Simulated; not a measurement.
# MgO: relaxing cell and atoms

The task, for MgO: 3 runs in a chain (relaxing cell and atoms).

Method: DFT r2SCAN, scalar-relativistic, plane waves, PAW.

**The experiment to reproduce.**

From “Study on Pyrolysis Characteristics of Phosphate Tailings under H2O Atmosphere”, 2024, pmc:11084758, for a powder of MgO: lattice constant a 4.21322 ± 0.00005 Å.

How close the calculation comes is told below.

## Step 1: The starting structure

Symmetry: Fm-3m, No. 225, cubic system. The conventional cell has a = 4.210 Å, b = 4.210 Å, c = 4.210 Å, α = 90.00°, β = 90.00°, γ = 90.00°. Around Mg (site symmetry m-3m) lie 6 O at 2.10 Å. Around O (site symmetry m-3m) lie 6 Mg at 2.10 Å.

Structure file:

```cif
data_structure
_symmetry_space_group_name_H-M 'Fm-3m'
_symmetry_Int_Tables_number 225
_cell_length_a 4.2100
_cell_length_b 4.2100
_cell_length_c 4.2100
_cell_angle_alpha 90.000
_cell_angle_beta 90.000
_cell_angle_gamma 90.000
_cell_volume 74.62
loop_
_atom_site_label
_atom_site_type_symbol
_atom_site_symmetry_multiplicity
_atom_site_Wyckoff_symbol
_atom_site_fract_x
_atom_site_fract_y
_atom_site_fract_z
_atom_site_occupancy
Mg1 Mg 4 a 0.00000 0.00000 0.00000 1
O1 O 4 b 0.50000 0.00000 0.00000 1
```

## Step 2: Relaxing cell and atoms: MgO, no spin

input.yaml reads:

```yaml
crystal:
  lattice:
    - [4.21, 0.0, 0.0]
    - [0.0, 4.21, 0.0]
    - [0.0, 0.0, 4.21]
  atoms:
    - { symbol: Mg, position: [0.0, 0.0, 0.0] }
    - { symbol: Mg, position: [0.0, 0.5, 0.5] }
    - { symbol: Mg, position: [0.5, 0.0, 0.5] }
    - { symbol: Mg, position: [0.5, 0.5, 0.0] }
    - { symbol: O, position: [0.5, 0.0, 0.0] }
    - { symbol: O, position: [0.5, 0.5, 0.5] }
    - { symbol: O, position: [0.0, 0.0, 0.5] }
    - { symbol: O, position: [0.0, 0.5, 0.0] }
scf:
  occupations: { method: methfessel_paxton, width: 0.1 }
output:
  forces: true
  stress: true
  eigenvalues: true
  write_density: true
  write_potential: true
  elf: true
  volumetric_format: npy
kpoints:
  mp_grid: { grid: [8, 8, 8] }
hamiltonian:
  xc: r2scan
relax:
  f_tol: 0.01
  adjacent_minimum: "off"
  cell: { stress_tol: 0.05, fix: [shape] }
```

Started as:

```bash
$ dft run input.yaml --threads 4 --pin off --max-ram 14336MiB --backend cpu --events-out ev --progress --plain --runs-dir out
```

The log of the run (excerpt; [...] marks lines left out):

```text
Warning: RAYON_NUM_THREADS=4 ignored (pool sized by the plan → 4); use --threads N
[...]
Pseudopotentials: kind: paw
Pseudopotential: Mg, paw, valence charge 10, recommended cutoff 500 eV (meta_gga), Mg.paw
Pseudopotential: O, paw, valence charge 6, recommended cutoff 500 eV (meta_gga), O.paw
Functional definition: r2SCAN
[...]
Crystal: 8 atoms, lattice volume = 74.618 Å³
Basis set: ecut = 500 eV, 1863 PW (Γ), exchange–correlation on 128×128×128 points (64 copies of the dense FFT grid, shifted against one another)
Bands: 40, of which v1, the nominal top of the filled ones, is band 32 counted from 1 (31 counted from 0)
Symmetry: 192 space group operations
Space group: Fm-3m (ITA 225), of the structure as read, at distance tolerance 4.2e-5 Å
k-points: 35 of 512
[...]
SCF iter   1: F=—  HF=-9993.005129 eV  |F-HF|=—  |Δ(HF+E_count)|=         —  Δρ=9.78e-3  dr2=4.17e-2  dr2_τ=2.84e-1  ethr=1.77e-3  ⟨swp⟩=5.8  Hψ=5837  notcnv=0  defer=1
[...]
relax step   1: F+E_penalty+E_count = -9993.33941702 eV  Δ(F+E_penalty+E_count) = +0.000e0 eV  max|allowed force component| = 6.939e-29 eV/Å  Δτ_max = 0.0000 Å  P = -0.654 GPa  Ω = 74.618 Å³  fix = [alpha, beta, gamma, b/a, c/a]  (7 SCF iters, dr2 threshold 1.00e-7 eV, accepted)
[...]
  atom   2  Mg    -0.00000000    -0.00000000     0.00000000
  atom   3  Mg    -0.00000000    -0.00000000     0.00000000
  atom   4  Mg     0.00000000    -0.00000000     0.00000000
  atom   5  O     -0.00000000    -0.00000000     0.00000000
  atom   6  O     -0.00000000    -0.00000000    -0.00000000
  atom   7  O     -0.00000000     0.00000000     0.00000000
  atom   8  O      0.00000000     0.00000000     0.00000000
[...]
--- Stress (GPa, compression-positive) ---
        0.002507      -0.000000       0.000000
        0.000000       0.002507       0.000000
       -0.000000       0.000000       0.002507
  P = ⅓ Tr σ = 0.0025 GPa (0.025 kbar)
--- Band table (eV; the first three rows and the last of 35) ---
[...]
--- Relaxed structure (3 steps of the walk, 3 accepted, 1 SCFs on fresh bases) ---
  F+E_penalty+E_count = -9993.33999382 eV   max|allowed force component| = 2.987e-29 eV/Å   (the final SCF, on the basis selected at the relaxed cell)
  cell:  # Å, volume = 74.3229 Å³
    - [4.204434332095756, -5.3853518777967754e-98, -6.9628768483107916e-99]
    - [-5.3853518777967754e-98, 4.204434332095756, 0.0]
    - [-6.9628768483107916e-99, 0.0, 4.204434332095756]
  atoms:
    - { symbol: Mg, position: [1.0088961807433398e-36, -6.3288690317744e-38, -1.6566745401929114e-37] }
    - { symbol: Mg, position: [8.00415789128635e-37, 0.5, 0.5] }
    - { symbol: Mg, position: [0.5, 2.606004894758536e-38, 0.5] }
    - { symbol: Mg, position: [0.5, 0.5, 7.259585063796151e-38] }
    - { symbol: O, position: [0.5, 8.562587512370865e-38, 1.396074050841753e-37] }
    - { symbol: O, position: [0.5, 0.5, 0.5] }
    - { symbol: O, position: [-9.567760828382551e-37, 2.047575274524027e-37, 0.5] }
    - { symbol: O, position: [-9.567760828311041e-37, 0.5, -3.536720929796894e-38] }
```

Run time: 16 s. Hardware: 4 threads of Intel Xeon Platinum 8259CL at 2.50GHz (Skylake/Cascade Lake), shared host; peak memory 0.62 GiB.

Relaxation path:

```
step  energy from step 1 (eV/cell)  largest force component (eV/Å)  pressure (GPa)  volume (Å³)
   1                        0.0000                          0.0000           -0.65        74.62
   2                       -0.0005                          0.0000           -0.37        74.49
   3                       -0.0008                          0.0000            0.00        74.32
   4                       -0.0006                          0.0000            0.00        74.32
```

Step 1 is the start. Step 4 repeats the geometry before it on a plane-wave basis chosen anew for that cell, so its energy need not be comparable with the rows above.

|  | before | after | change |
| --- | --- | --- | --- |
| a (Å) | 4.210 | 4.204 | -0.1 % |
| b (Å) | 4.210 | 4.204 | -0.1 % |
| c (Å) | 4.210 | 4.204 | -0.1 % |
| volume (Å³/atom) | 9.33 | 9.29 | -0.4 % |
| shortest distance (Å) | 2.105 | 2.102 | -0.1 % |
| space group (0.01 Å) | Fm-3m | Fm-3m | same |

Forces and stress were held to the start's 192 operations: a distortion of lower symmetry was not tested.

Density in a lattice plane of the grid's cell (edges 4.20 and 4.20 Å, at 0.000 of the third edge), which holds Mg and O.

Ten even steps from '0' (0.12 e/Å³) to '9' (31.50 e/Å³):
```
752000000011211000000025
220000000001110000000002
000000000000000000000000
000000000000000000000000
000000000000000000000000
000000000000000000000000
000000000000000000000000
110000000002220000000001
211000000025752000000011
221000000147974100000012
211000000025752000000011
110000000002220000000001
000000000000000000000000
000000000000000000000000
000000000000000000000000
000000000000000000000000
000000000000000000000000
220000000001110000000002
752000000011211000000025
974100000012221000000147
```
Columns run along the first of these edges and rows up along the second, over one cell in 24 and 20 even steps from the bottom left corner. Atoms in the plane (fractional): Mg at (0.00, 1.00), Mg at (0.50, 0.50), O at (0.50, 0.00), O at (1.00, 0.50).

ELF in the same plane.

Ten even steps from '0' (0.04) to '9' (0.82):
```
234310489986468998401343
444200379999899997300244
221000258999999985200012
000000135788888753100000
443321012334443321012334
888753100000000000135788
999985200012221000258999
899997300244444200379999
468998401343234310489986
248998401442124410489984
468998401343234310489986
899997300244444200379999
999985200012221000258999
888753100000000000135788
443321012334443321012334
000000135788888753100000
221000258999999985200012
444200379999899997300244
234310489986468998401343
124410489984248998401442
```
Columns run along the first of these edges and rows up along the second, over one cell in 24 and 20 even steps from the bottom left corner. Atoms in the plane (fractional): Mg at (0.00, 1.00), Mg at (0.50, 0.50), O at (0.50, 0.00), O at (1.00, 0.50).

Both are smooth fields of the valence electrons: close to the nuclei they are not physical.

Outside the cores ELF peaks at 0.83 in the shell around O, 0.7 Å from O.

## Step 3: Relaxing cell and atoms

It takes the final geometry of step 2: the cell is strained.

input.yaml, as its differences from that of step 2:

```diff
@@ -2,5 +2,5 @@
   lattice:
-    - [4.21, 0.0, 0.0]
-    - [0.0, 4.21, 0.0]
-    - [0.0, 0.0, 4.21]
+    - [4.1750032918, 0.0, 0.0]
+    - [0.0, 4.1750032918, 0.0]
+    - [0.0, 0.0, 4.2220929563]
   atoms:
@@ -20,6 +20,2 @@
   eigenvalues: true
-  write_density: true
-  write_potential: true
-  elf: true
-  volumetric_format: npy
 kpoints:
@@ -31,2 +27,2 @@
   adjacent_minimum: "off"
-  cell: { stress_tol: 0.05, fix: [shape] }
+  cell: { stress_tol: 0.05, fix: [a, b, angles] }
```

Started as:

```bash
$ dft run input.yaml --threads 4 --pin off --max-ram 14336MiB --backend cpu --events-out ev --progress --plain --runs-dir out
```

The log of the run (excerpt; [...] marks lines left out):

```text
Warning: RAYON_NUM_THREADS=4 ignored (pool sized by the plan → 4); use --threads N
[...]
Pseudopotentials: kind: paw
Pseudopotential: Mg, paw, valence charge 10, recommended cutoff 500 eV (meta_gga), Mg.paw
Pseudopotential: O, paw, valence charge 6, recommended cutoff 500 eV (meta_gga), O.paw
Functional definition: r2SCAN
[...]
Crystal: 8 atoms, lattice volume = 73.594 Å³
Basis set: ecut = 500 eV, 1871 PW (Γ), exchange–correlation on 128×128×128 points (64 copies of the dense FFT grid, shifted against one another)
Bands: 40, of which v1, the nominal top of the filled ones, is band 32 counted from 1 (31 counted from 0)
Symmetry: 64 space group operations
Space group: I4/mmm (ITA 139), of the structure as read, at distance tolerance 4.2e-5 Å
k-points: 75 of 512
[...]
--- Stress (GPa, compression-positive) ---
        2.561681      -0.000000      -0.000000
        0.000000       2.561681      -0.000000
        0.000000      -0.000000       0.045475
  P = ⅓ Tr σ = 1.7229 GPa (17.229 kbar)
--- Band table (eV; the first three rows and the last of 75) ---
[...]
--- Relaxed structure (1 steps of the walk, 1 accepted, 1 SCFs on fresh bases) ---
  F+E_penalty+E_count = -9993.33187618 eV   max|allowed force component| = 3.430e-29 eV/Å   (the final SCF, on the basis selected at the relaxed cell)
  cell:  # Å, volume = 73.5938 Å³
    - [4.1750032918, 0.0, 0.0]
    - [0.0, 4.1750032918, 0.0]
    - [0.0, 0.0, 4.2220929563]
  atoms:
    - { symbol: Mg, position: [0.0, 0.0, 0.0] }
    - { symbol: Mg, position: [0.0, 0.5, 0.49999999999999994] }
    - { symbol: Mg, position: [0.5, 0.0, 0.49999999999999994] }
    - { symbol: Mg, position: [0.5, 0.5, 0.0] }
    - { symbol: O, position: [0.5, 0.0, 0.0] }
    - { symbol: O, position: [0.5, 0.5, 0.49999999999999994] }
    - { symbol: O, position: [0.0, 0.0, 0.49999999999999994] }
    - { symbol: O, position: [0.0, 0.5, 0.0] }
```

Wall time 15 s (4 threads of Intel Xeon Platinum 8259CL at 2.50GHz (Skylake/Cascade Lake), shared host); peak memory 0.68 GiB.

Relaxation path:

```
step  E - E(step 1) (eV/cell)  largest force component (eV/Å)  pressure (GPa)  volume (Å³)
   1                   0.0000                          0.0000            1.72        73.59
   2                   0.0000                          0.0000            1.72        73.59
```

Step 1 is the start. Step 2 repeats the geometry before it on a plane-wave basis chosen anew for that cell, so its energy need not be comparable with the rows above.

|  | before | after | change |
| --- | --- | --- | --- |
| a (Å) | 4.175 | 4.175 | 0.0 % |
| b (Å) | 4.175 | 4.175 | 0.0 % |
| c (Å) | 4.222 | 4.222 | 0.0 % |
| volume (Å³/atom) | 9.20 | 9.20 | 0.0 % |
| shortest distance (Å) | 2.088 | 2.088 | 0.0 % |
| space group (0.01 Å) | I4/mmm | I4/mmm | same |

Forces and stress were held to the start's 64 operations: a distortion of lower symmetry was not tested.

## Step 4: Relaxing cell and atoms

It takes the final geometry of step 2: the cell is strained.

input.yaml, as its differences from that of step 3:

```diff
@@ -2,5 +2,5 @@
   lattice:
-    - [4.1750032918, 0.0, 0.0]
-    - [0.0, 4.1750032918, 0.0]
-    - [0.0, 0.0, 4.2220929563]
+    - [4.2212520694, 0.0, 0.0]
+    - [0.0, 4.2212520694, 0.0]
+    - [0.0, 0.0, 4.1943436897]
   atoms:
```

Started as:

```bash
$ dft run input.yaml --threads 4 --pin off --max-ram 14336MiB --backend cpu --events-out ev --progress --plain --runs-dir out
```

The log of the run (excerpt; [...] marks lines left out):

```text
Warning: RAYON_NUM_THREADS=4 ignored (pool sized by the plan → 4); use --threads N
[...]
Pseudopotentials: kind: paw
Pseudopotential: Mg, paw, valence charge 10, recommended cutoff 500 eV (meta_gga), Mg.paw
Pseudopotential: O, paw, valence charge 6, recommended cutoff 500 eV (meta_gga), O.paw
Functional definition: r2SCAN
[...]
Crystal: 8 atoms, lattice volume = 74.739 Å³
Basis set: ecut = 500 eV, 1903 PW (Γ), exchange–correlation on 128×128×128 points (64 copies of the dense FFT grid, shifted against one another)
Bands: 40, of which v1, the nominal top of the filled ones, is band 32 counted from 1 (31 counted from 0)
Symmetry: 64 space group operations
Space group: I4/mmm (ITA 139), of the structure as read, at distance tolerance 4.2e-5 Å
k-points: 75 of 512
[...]
       -0.000000       0.000000      -0.001420
  P = ⅓ Tr σ = -0.9043 GPa (-9.043 kbar)
--- Band table (eV; the first three rows and the last of 75) ---
[...]
--- Relaxed structure (1 steps of the walk, 1 accepted, 1 SCFs on fresh bases) ---
  F+E_penalty+E_count = -9993.33747837 eV   max|allowed force component| = 8.315e-29 eV/Å   (the final SCF, on the basis selected at the relaxed cell)
  cell:  # Å, volume = 74.7389 Å³
    - [4.2212520694, 0.0, 0.0]
    - [0.0, 4.2212520694, 0.0]
    - [0.0, 0.0, 4.1943436897]
  atoms:
    - { symbol: Mg, position: [0.0, 0.0, 0.0] }
    - { symbol: Mg, position: [0.0, 0.49999999999999994, 0.49999999999999994] }
    - { symbol: Mg, position: [0.49999999999999994, 0.0, 0.49999999999999994] }
    - { symbol: Mg, position: [0.49999999999999994, 0.49999999999999994, 0.0] }
    - { symbol: O, position: [0.49999999999999994, 0.0, 0.0] }
    - { symbol: O, position: [0.49999999999999994, 0.49999999999999994, 0.49999999999999994] }
    - { symbol: O, position: [0.0, 0.0, 0.49999999999999994] }
    - { symbol: O, position: [0.0, 0.49999999999999994, 0.0] }
```

Run time: 16 s. Hardware: 4 threads of Intel Xeon Platinum 8259CL at 2.50GHz (Skylake/Cascade Lake), shared host; peak memory 0.68 GiB.

The steps of the relaxation:

| step | E - E(step 1) (eV/cell) | largest force component (eV/Å) | pressure (GPa) | volume (Å³) |
| --- | --- | --- | --- | --- |
| 1 | 0.0000 | 0.0000 | -0.90 | 74.74 |
| 2 | 0.0000 | 0.0000 | -0.90 | 74.74 |

Step 1 is the start. Step 2 repeats the geometry before it on a plane-wave basis chosen anew for that cell, so its energy need not be comparable with the rows above.

|  | before | after | change |
| --- | --- | --- | --- |
| a (Å) | 4.221 | 4.221 | 0.0 % |
| b (Å) | 4.221 | 4.221 | 0.0 % |
| c (Å) | 4.194 | 4.194 | 0.0 % |
| volume (Å³/atom) | 9.34 | 9.34 | 0.0 % |
| shortest distance (Å) | 2.097 | 2.097 | 0.0 % |
| space group (0.01 Å) | I4/mmm | I4/mmm | same |

Forces and stress were held to the start's 64 operations: a distortion of lower symmetry was not tested.

## Step 5: The runs side by side

```
step  volume (Å³/atom)  pressure (GPa)  energy above the lowest (meV/atom)  gap on the mesh (eV)  time
   2              9.29             0.0                                 0.0                  5.68  16 s
   3              9.20             1.7                                 1.0                  5.77  15 s
   4              9.34            -0.9                                 0.3                  5.62  16 s
```

```
            quantity                                                                      value
relaxed cell, step 2  a = 4.204 Å, b = 4.204 Å, c = 4.204 Å, α = 90.00°, β = 90.00°, γ = 90.00°
```

Measured lattice constant a of MgO: 4.21322 Å (powder; “Study on Pyrolysis Characteristics of Phosphate Tailings under H2O Atmosphere”, 2024, pmc:11084758). This calculation gives 4.204 Å (-0.2 %). 4 values of this kind are on record (4.2118 to 4.21322 Å); this one was drawn at random among those near their median, those with a stated uncertainty first. That is the cell relaxed with r2SCAN, without thermal expansion or zero-point motion.

These are semilocal Kohn-Sham gaps, which aren't the measured quantity. Such gaps usually fall short of the measured ones.
